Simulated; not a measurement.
# LiSi: single points about a listed cell, part 2 of 2

How do energy, forces, pressure and gap of LiSi change under moves of single atoms, random distortions, distortions that keep the symmetry, other functionals? Each case is one self-consistent run.

DFT PBE, scalar-relativistic, plane waves, PAW.

## (6) A distortion that keeps the symmetry

What differs from the listed cell: strain xx, yy, zz, yz, xz, xy = +0.4, +0.4, +0.4, +0.0, +0.0, +0.0 %.

Input file input.yaml:

```yaml
crystal:
  lattice:
    - [0.0, 3.1218964962, 3.1218964962]
    - [3.1218964962, 0.0, 3.1218964962]
    - [3.1218964962, 3.1218964962, 0.0]
  atoms:
    - { symbol: Li, position: [0.5, 0.5, 0.5] }
    - { symbol: Li, position: [0.75, 0.75, 0.75] }
    - { symbol: Si, position: [0.25, 0.25, 0.25] }
    - { symbol: Si, position: [0.0, 0.0, 0.0] }
basis:
  ecutwfc: 420
kpoints:
  mp_grid: { grid: [12, 12, 12] }
hamiltonian:
  xc: pbe
scf:
  occupations: { method: gaussian, width: 0.1 }
output:
  forces: true
  stress: true
  eigenvalues: true
  populations: true
```

Output, cut to the lines that bear on the results:

```text
Warning: RAYON_NUM_THREADS=1 ignored (pool sized by the plan → 1); use --threads N
[...]
Pseudopotentials: kind: paw
Pseudopotential: Li, paw, valence charge 3, recommended cutoff 420 eV (normal), Li.paw
Pseudopotential: Si, paw, valence charge 4, recommended cutoff 420 eV (normal), Si.paw
Functional definition: PBE
[...]
Crystal: 4 atoms, lattice volume = 60.853 Å³
Basis set: ecut = 420 eV, 1243 PW (Γ), exchange–correlation on 60×60×60 points (8 copies of the dense FFT grid, shifted against one another)
Bands: 11, of which v1, the nominal top of the filled ones, is band 7 counted from 1 (6 counted from 0)
Symmetry: 48 space group operations
Space group: Fd-3m (ITA 227), of the structure as read, at distance tolerance 3.9e-5 Å
k-points: 72 of 1728
[...]
SCF iter   1: F=—  HF=-1680.733975 eV  |F-HF|=—  |Δ(HF+E_count)|=         —  Δρ=1.28e-3  dr2=9.02e-4  ethr=1.77e-3  ⟨swp⟩=5.1  Hψ=5268  notcnv=0
[...]
SCF converged after 6 iterations
Free energy (F): -1680.733910 eV
[...]
E sigma→0 (E₀):  -1680.731553 eV
Entropy (-TS):   -0.004714 eV (-1.179 meV/atom)
Fermi energy:    6.205633 eV
[...]
--- Forces (eV/Å), atoms counted from 1 ---
  atom   1  Li     0.00000000     0.00000000     0.00000000
  atom   2  Li    -0.00000000    -0.00000000     0.00000000
  atom   3  Si    -0.00000000     0.00000000     0.00000000
  atom   4  Si     0.00000000    -0.00000000    -0.00000000
[...]
--- Stress (GPa, compression-positive) ---
       -0.246551       0.000000       0.000000
       -0.000000      -0.246551      -0.000000
       -0.000000      -0.000000      -0.246551
  P = ⅓ Tr σ = -0.2466 GPa (-2.466 kbar)
--- Band table (eV; the first three rows and the last of 72) ---
  k-point 0: bands = ["-40.3642", "-40.3169", "-4.8317", "4.5397", "4.8955", "4.8955", "4.8955", "6.0189", "6.0189", "6.0189", "10.3670"]
[...]
--- Löwdin populations: 4 sites ---
  site symbol       q [e]
     0     Li      2.3927
     1     Li      2.3927
     2     Si      4.4728
     3     Si      4.4728
  spilling = 0.019218 (of n_electrons = 14.000000)
```

It took 3.7 s on 1 thread of an Arm CPU, shared host; peak memory 0.32 GiB.

Site by site:

```
atom  Löwdin electrons
 Li1              2.39
 Li2              2.39
 Si3              4.47
 Si4              4.47
```

The Löwdin counts miss 0.27 of the 14 electrons, which the atomic orbitals do not span, so they are no charges.

## (7) Functional and cell changed: r2SCAN

The change: strain xx, yy, zz, yz, xz, xy = -1.5, -1.5, -1.5, +0.0, +0.0, +0.0 %.

Edit input.yaml of step 6 so:

```diff
@@ -2,5 +2,5 @@
   lattice:
-    - [0.0, 3.1218964962, 3.1218964962]
-    - [3.1218964962, 0.0, 3.1218964962]
-    - [3.1218964962, 3.1218964962, 0.0]
+    - [0.0, 3.065190167, 3.065190167]
+    - [3.065190167, 0.0, 3.065190167]
+    - [3.065190167, 3.065190167, 0.0]
   atoms:
@@ -11,3 +11,3 @@
 basis:
-  ecutwfc: 420
+  ecutwfc: 500
 kpoints:
@@ -15,3 +15,3 @@
 hamiltonian:
-  xc: pbe
+  xc: r2scan
 scf:
```

Output, cut to the lines that bear on the results:

```text
Warning: RAYON_NUM_THREADS=1 ignored (pool sized by the plan → 1); use --threads N
[...]
Pseudopotentials: kind: paw
Pseudopotential: Li, paw, valence charge 3, recommended cutoff 500 eV (meta_gga), Li.paw
Pseudopotential: Si, paw, valence charge 4, recommended cutoff 500 eV (meta_gga), Si.paw
Functional definition: r2SCAN
[...]
Crystal: 4 atoms, lattice volume = 57.597 Å³
Basis set: ecut = 500 eV, 1459 PW (Γ), exchange–correlation on 128×128×128 points (64 copies of the dense FFT grid, shifted against one another)
Bands: 11, of which v1, the nominal top of the filled ones, is band 7 counted from 1 (6 counted from 0)
Symmetry: 48 space group operations
Space group: Fd-3m (ITA 227), of the structure as read, at distance tolerance 3.9e-5 Å
k-points: 72 of 1728
[...]
SCF converged after 7 iterations
Free energy (F): -1687.867983 eV
[...]
E sigma→0 (E₀):  -1687.865680 eV
Entropy (-TS):   -0.004605 eV (-1.151 meV/atom)
Fermi energy:    6.835189 eV
[...]
--- Forces (eV/Å), atoms counted from 1 ---
  atom   1  Li    -0.00000000    -0.00000000    -0.00000000
  atom   2  Li    -0.00000000     0.00000000     0.00000000
  atom   3  Si     0.00000000    -0.00000000    -0.00000000
  atom   4  Si     0.00000000     0.00000000     0.00000000
[...]
--- Stress (GPa, compression-positive) ---
        1.712108      -0.000000       0.000000
       -0.000000       1.712108      -0.000000
        0.000000       0.000000       1.712108
  P = ⅓ Tr σ = 1.7121 GPa (17.121 kbar)
--- Band table (eV; the first three rows and the last of 72) ---
  k-point 0: bands = ["-41.4660", "-41.4111", "-5.2938", "5.2448", "5.2448", "5.2448", "5.6784", "6.4701", "6.4701", "6.4701", "11.5913"]
[...]
--- Löwdin populations: 4 sites ---
  site symbol       q [e]
     0     Li      2.3759
     1     Li      2.3759
     2     Si      4.4840
     3     Si      4.4840
  spilling = 0.020024 (of n_electrons = 14.000000)
```

Run time: 9.2 s. Hardware: 1 thread of an Arm CPU, shared host; peak memory 0.47 GiB.

Site by site:

| atom | Löwdin electrons |
| --- | --- |
| Li1 | 2.38 |
| Li2 | 2.38 |
| Si3 | 4.48 |
| Si4 | 4.48 |

The Löwdin counts miss 0.28 of the 14 electrons, which the atomic orbitals do not span, so they are no charges.

## (8) One atom moved

Against the listed cell: atom 3 (Si) moved by 0.04 Å.

Input file input.yaml:

```yaml
crystal:
  lattice:
    - [0.0, 3.110605, 3.110605]
    - [3.110605, 0.0, 3.110605]
    - [3.110605, 3.110605, 0.0]
  atoms:
    - { symbol: Li, position: [0.5, 0.5, 0.5] }
    - { symbol: Li, position: [0.75, 0.75, 0.75] }
    - { symbol: Si, position: [0.2572333196, 0.2427666804, 0.2572333196] }
    - { symbol: Si, position: [0.0, 0.0, 0.0] }
basis:
  ecutwfc: 420
kpoints:
  mp_grid: { grid: [10, 10, 10] }
hamiltonian:
  xc: pbe
scf:
  occupations: { method: gaussian, width: 0.1 }
output:
  forces: true
  stress: true
  eigenvalues: true
```

Output, cut to the lines that bear on the results:

```text
Warning: RAYON_NUM_THREADS=1 ignored (pool sized by the plan → 1); use --threads N
[...]
Pseudopotentials: kind: paw
Pseudopotential: Li, paw, valence charge 3, recommended cutoff 420 eV (normal), Li.paw
Pseudopotential: Si, paw, valence charge 4, recommended cutoff 420 eV (normal), Si.paw
Functional definition: PBE
[...]
Crystal: 4 atoms, lattice volume = 60.196 Å³
Basis set: ecut = 420 eV, 1243 PW (Γ), exchange–correlation on 60×60×60 points (8 copies of the dense FFT grid, shifted against one another)
Bands: 11, of which v1, the nominal top of the filled ones, is band 7 counted from 1 (6 counted from 0)
Symmetry: 4 space group operations
Space group: Imm2 (ITA 44), of the structure as read, at distance tolerance 3.9e-5 Å
k-points: 171 of 1000 (time reversal used)
[...]
SCF iter   1: F=—  HF=-1680.728104 eV  |F-HF|=—  |Δ(HF+E_count)|=         —  Δρ=1.53e-3  dr2=2.07e-3  ethr=1.77e-3  ⟨swp⟩=5.1  Hψ=12543  notcnv=0
[...]
SCF iter   6: F=-1680.727737 eV  HF=-1680.727737 eV  |F-HF|=1.06e-10  |Δ(HF+E_count)|=   4.98e-9  Δρ=7.31e-7  dr2=5.03e-10  ethr=9.67e-11  ⟨swp⟩=2.1  Hψ=5793  notcnv=0
[...]
SCF converged after 6 iterations
Free energy (F): -1680.727737 eV
[...]
E sigma→0 (E₀):  -1680.724257 eV
Entropy (-TS):   -0.006960 eV (-1.740 meV/atom)
Fermi energy:    6.166020 eV
[...]
--- Forces (eV/Å), atoms counted from 1 ---
  atom   1  Li    -0.00000000     0.04952351     0.00000000
  atom   2  Li     0.00000000    -0.00180855    -0.00000000
  atom   3  Si     0.00000000    -0.05461685     0.00000000
  atom   4  Si    -0.00000000     0.00690261    -0.00000000
[...]
--- Stress (GPa, compression-positive) ---
        0.112780       0.000000       0.465103
        0.000000       0.217873       0.000000
        0.465103       0.000000       0.112780
  P = ⅓ Tr σ = 0.1478 GPa (1.478 kbar)
--- Band table (eV; the first three rows and the last of 171) ---
  k-point 0: bands = ["-40.2239", "-40.1746", "-4.8083", "4.6922", "4.8202", "4.9675", "5.1094", "5.9987", "6.0956", "6.1984", "10.4098"]
[...]
```

Wall time 11 s (1 thread of an Arm CPU, shared host); peak memory 0.42 GiB.

Sizes of the forces (eV/Å): Li1 0.05, Li2 0.00, Si3 0.05, Si4 0.01.

## (9) A change within the space group

The change: strain xx, yy, zz, yz, xz, xy = -2.8, -2.8, -2.8, +0.0, +0.0, +0.0 %.

Input file input.yaml:

```yaml
crystal:
  lattice:
    - [0.0, 3.0244101354, 3.0244101354]
    - [3.0244101354, 0.0, 3.0244101354]
    - [3.0244101354, 3.0244101354, 0.0]
  atoms:
    - { symbol: Li, position: [0.5, 0.5, 0.5] }
    - { symbol: Li, position: [0.75, 0.75, 0.75] }
    - { symbol: Si, position: [0.25, 0.25, 0.25] }
    - { symbol: Si, position: [0.0, 0.0, 0.0] }
basis:
  ecutwfc: 420
kpoints:
  mp_grid: { grid: [12, 12, 12] }
hamiltonian:
  xc: pbe
scf:
  occupations: { method: gaussian, width: 0.1 }
output:
  forces: true
  stress: true
  eigenvalues: true
```

Output, cut to the lines that bear on the results:

```text
Warning: RAYON_NUM_THREADS=1 ignored (pool sized by the plan → 1); use --threads N
[...]
Pseudopotentials: kind: paw
Pseudopotential: Li, paw, valence charge 3, recommended cutoff 420 eV (normal), Li.paw
Pseudopotential: Si, paw, valence charge 4, recommended cutoff 420 eV (normal), Si.paw
Functional definition: PBE
[...]
Crystal: 4 atoms, lattice volume = 55.329 Å³
Basis set: ecut = 420 eV, 1067 PW (Γ), exchange–correlation on 60×60×60 points (8 copies of the dense FFT grid, shifted against one another)
Bands: 11, of which v1, the nominal top of the filled ones, is band 7 counted from 1 (6 counted from 0)
Symmetry: 48 space group operations
Space group: Fd-3m (ITA 227), of the structure as read, at distance tolerance 3.8e-5 Å
k-points: 72 of 1728
[...]
SCF iter   1: F=—  HF=-1680.668489 eV  |F-HF|=—  |Δ(HF+E_count)|=         —  Δρ=1.19e-3  dr2=8.81e-4  ethr=1.77e-3  ⟨swp⟩=5.1  Hψ=5268  notcnv=0
[...]
SCF iter   6: F=-1680.668332 eV  HF=-1680.668332 eV  |F-HF|=9.41e-11  |Δ(HF+E_count)|=  5.45e-10  Δρ=6.51e-7  dr2=3.44e-10  ethr=7.83e-11  ⟨swp⟩=1.6  Hψ=2425  notcnv=0
[...]
SCF converged after 6 iterations
Free energy (F): -1680.668332 eV
[...]
E sigma→0 (E₀):  -1680.665056 eV
Entropy (-TS):   -0.006551 eV (-1.638 meV/atom)
Fermi energy:    7.096009 eV
[...]
--- Forces (eV/Å), atoms counted from 1 ---
  atom   1  Li    -0.00000000     0.00000000     0.00000000
  atom   2  Li    -0.00000000     0.00000000     0.00000000
  atom   3  Si    -0.00000000     0.00000000     0.00000000
  atom   4  Si    -0.00000000     0.00000000     0.00000000
[...]
--- Stress (GPa, compression-positive) ---
        4.254479       0.000000       0.000000
       -0.000000       4.254479       0.000000
        0.000000       0.000000       4.254479
  P = ⅓ Tr σ = 4.2545 GPa (42.545 kbar)
--- Band table (eV; the first three rows and the last of 72) ---
  k-point 0: bands = ["-39.3727", "-39.3062", "-4.5030", "5.6447", "5.6447", "5.6447", "6.0927", "6.7918", "6.7918", "6.7918", "11.3753"]
[...]
```

Run time: 2.5 s. Hardware: 1 thread of an Arm CPU, shared host; peak memory 0.32 GiB.

## (10) All points side by side

What follows sums up all 2 parts.

```
step                                             case  energy (meV/atom)  pressure (GPa)  largest force (eV/Å)  gap on the mesh (eV)
   2  another functional, on a distorted cell: PBEsol                n/a             0.8                  0.00                  0.00
   3                  a change within the space group               +0.0            -2.3                  0.00                  0.00
   4               a random distortion, cell strained             +26.7*             0.5                  0.72                  0.00
   5             a distortion that keeps the symmetry               +1.8            -2.5                  0.00                  0.00
   6             a distortion that keeps the symmetry               -6.4            -0.2                  0.00                  0.00
   7              functional and cell changed: r2SCAN                n/a             1.7                  0.00                  0.00
   8                                   one atom moved              -4.6*             0.1                  0.05                  0.00
   9                  a change within the space group              +10.2             4.3                  0.00                  0.00
```

Energies are counted from step 3, with the smearing taken to zero; a star marks another k mesh, which can shift energies by itself, so starred rows don't rank against the others. Other atoms or functionals have another zero of energy (n/a). A gap of 0.00 means none on the mesh at this level.

Among the distorted cells of the listed formula and level the largest force, 0.72 eV/Å, acts on Li1 in step 4. The pressure is 4.3 GPa in the smallest cell and -2.5 GPa in the largest; between them shape and moved atoms count too. The distorted cells of the listed formula and level show no gap on the mesh.
